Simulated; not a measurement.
# Excited configurations of P

How tightly is the outer electron of P held in higher orbitals? Ground state, ion and excited configurations are run in turn.

Method: non-relativistic Kohn-Sham, r2SCAN, spin-polarised, spherical densities, point nucleus; open shells are filled with parallel spins first. Code: a radial shooting solver on a logarithmic mesh, Libxc functionals.

7 further runs of the same task are left out: 7 that didn't finish.

### 1 Starting point

```
element       : phosphorus (Z = 15)
charge        : 0
electrons     : 15
configuration : [Ne] 3s2 3p3
```

Outer shells as boxes (Hund's rule):

P
```
[Ne] core
3s [↑↓]
3p [↑ ][↑ ][↑ ]
```

### 2 Ground configuration: [Ne] 3s2 3p3

The run's settings:

```text
Z 15
configuration [Ne] 3s2 3p3
relativity non-relativistic
functional r2scan,r2scan
spin polarised
nucleus point
```

### 3 The ion: [Ne] 3s2 3p2

The run's settings:

```text
Z 15
configuration [Ne] 3s2 3p2
relativity non-relativistic
functional r2scan,r2scan
spin polarised
nucleus point
```

### 4 Outer electron in 3d: [Ne] 3s2 3p2 3d1

The run's settings:

```text
Z 15
configuration [Ne] 3s2 3p2 3d1
relativity non-relativistic
functional r2scan,r2scan
spin polarised
nucleus point
```

### 5 Outer electron in 4s: [Ne] 3s2 3p2 4s1

The run's settings:

```text
Z 15
configuration [Ne] 3s2 3p2 4s1
relativity non-relativistic
functional r2scan,r2scan
spin polarised
nucleus point
```

### 6 Outer electron in 4d: [Ne] 3s2 3p2 4d1

The run's settings:

```text
Z 15
configuration [Ne] 3s2 3p2 4d1
relativity non-relativistic
functional r2scan,r2scan
spin polarised
nucleus point
```

### 7 Outer electron in 5p: [Ne] 3s2 3p2 5p1

The run's settings:

```text
Z 15
configuration [Ne] 3s2 3p2 5p1
relativity non-relativistic
functional r2scan,r2scan
spin polarised
nucleus point
```

### 8 Outer electron in 6d: [Ne] 3s2 3p2 6d1

The run's settings:

```text
Z 15
configuration [Ne] 3s2 3p2 6d1
relativity non-relativistic
functional r2scan,r2scan
spin polarised
nucleus point
```

**Question.** What will these runs give? Wanted: for each run, outer orbital; excitation; binding; n*; quantum defect; <r>.

**Answer**, as computed:

```csv
outer orbital,excitation (eV),binding (eV),n*,quantum defect,<r> (bohr)
3d,8.974,1.941,2.648,0.352,7.350
4s,7.447,3.468,1.981,2.019,6.120
4d,9.681,1.234,3.320,0.680,14.41
5p,9.689,1.226,3.331,1.669,16.66
6d,10.384,0.531,5.061,0.939,38.88
```

What this shows: Binding is E(ion) − E, and n* = 1/√(2·binding) in atomic units. The Δ-SCF energy to the ion that was run is 10.915 eV (NIST's first ionisation energy, to the ion's ground state: 10.487 eV, measured). Mean quantum defects: d 0.66, s 2.02, p 1.67. They fall with l, since high-l orbitals stay out of the core. Self-interaction in the functional shifts them, so they are the method's values and not measured ones. Open shells are spherical and high-spin; term and fine-structure splittings are not resolved.

**Sources of the measured values.**

From NIST: ionisation energy of P 10.4867 eV.

Time and hardware: 7 timed runs behind this took 0.09 to 0.89 s of wall time each (median 0.12 s), on one thread (processor not recorded).
